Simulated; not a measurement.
Runs of the program on HfB. It takes space group Fm-3m (No. 225, cubic). Conventional cell: a = 4.620 Å, b = 4.620 Å, c = 4.620 Å, α = 90.00°, β = 90.00°, γ = 90.00°. Hf (site symmetry m-3m) has 6 B at 2.31 Å as nearest neighbours. Around B (site symmetry m-3m) lie 6 Hf at 2.31 Å.

```csv
task,level,spin,U,cell,hubbard projectors,double counting,points for each segment of the path,gap on the mesh (eV),pressure (GPa),relaxed volume (Å³/atom)
relaxation of cell and atoms,r2SCAN+U,off,Hf d U = 3 eV,relaxed,ortho-atomic (the default),fll (the default),-,none,0.0,14.45
relaxation of cell and atoms,r2SCAN+U,off,Hf d U = 1 eV,relaxed,ortho-atomic (the default),fll (the default),-,none,0.0,14.18
relaxation of cell and atoms,r2SCAN+U,off,Hf d U = 6 eV,relaxed,ortho-atomic (the default),fll (the default),-,none,0.0,15.06
relaxation of cell and atoms,r2SCAN+U,off,Hf d U = 4 eV,relaxed,ortho-atomic (the default),fll (the default),-,none,0.0,14.62
relaxation of cell and atoms,r2SCAN,off,-,relaxed,-,-,-,none,0.0,(a)
relaxation of cell and atoms,r2SCAN+U,off,Hf d U = 8 eV,relaxed,ortho-atomic (the default),fll (the default),-,none,0.0,(b)
relaxation of cell and atoms,r2SCAN+U,off,Hf d U = 2 eV,relaxed,ortho-atomic (the default),fll (the default),-,none,0.0,14.30
band structure,r2SCAN,off,-,as given,-,-,14,none,28.9,-
relaxation of cell and atoms,r2SCAN+U,off,Hf d U = 5 eV,relaxed,ortho-atomic (the default),fll (the default),-,none,0.0,14.82
band structure,r2SCAN,"SOC, no magnetisation",-,as given,-,-,14,none,27.9,-
```

Alike in all rows: potentials or basis built-in PAW; k mesh 10 × 10 × 10; cutoff (eV) 500; smearing fermi-dirac 0.05 eV.

Question: Estimate the missing entries.

Answer: (a) 14.05; (b) 15.59.

Caveats: the PAW data sets come from PBE, with cores solved anew for the run's functional, which leaves a small shift of forces and pressure; the plane-wave basis is chosen anew once the cell has moved, so the energies of steps on either side of that aren't comparable (some runs); the volume moved by over 15 % (some runs); U without spin polarisation on a metal has little footing (some runs); the U is typed as a test and isn't derived for this compound (some runs); the electronic state changed during the relaxation (some runs); the pressure on the cell as given is tens of GPa (some runs).

A k mesh can miss the band edges, and rows without SOC leave out spin-orbit coupling on Hf.

A gap of «none» marks a metal or a gap under the smearing width.

Wall-clock times with 2 atoms in the input: r2SCAN band structure, 1.4 s; r2SCAN cell relaxation, 3.3 s; r2SCAN+U cell relaxation (7 runs), 4.1 to 7.1 s each; r2SCAN band structure with spin-orbit coupling, 7.2 s. They ran on 2 threads of AMD EPYC 9R45 (Zen 5). Launch command: `dft run input.yaml --threads 2 --pin off --max-ram 5632MiB --backend cpu --events-out ev --progress --plain --runs-dir out`. The times give a sense of scale, and aren't a controlled comparison. The hosts were shared with other jobs. The program was a development build.
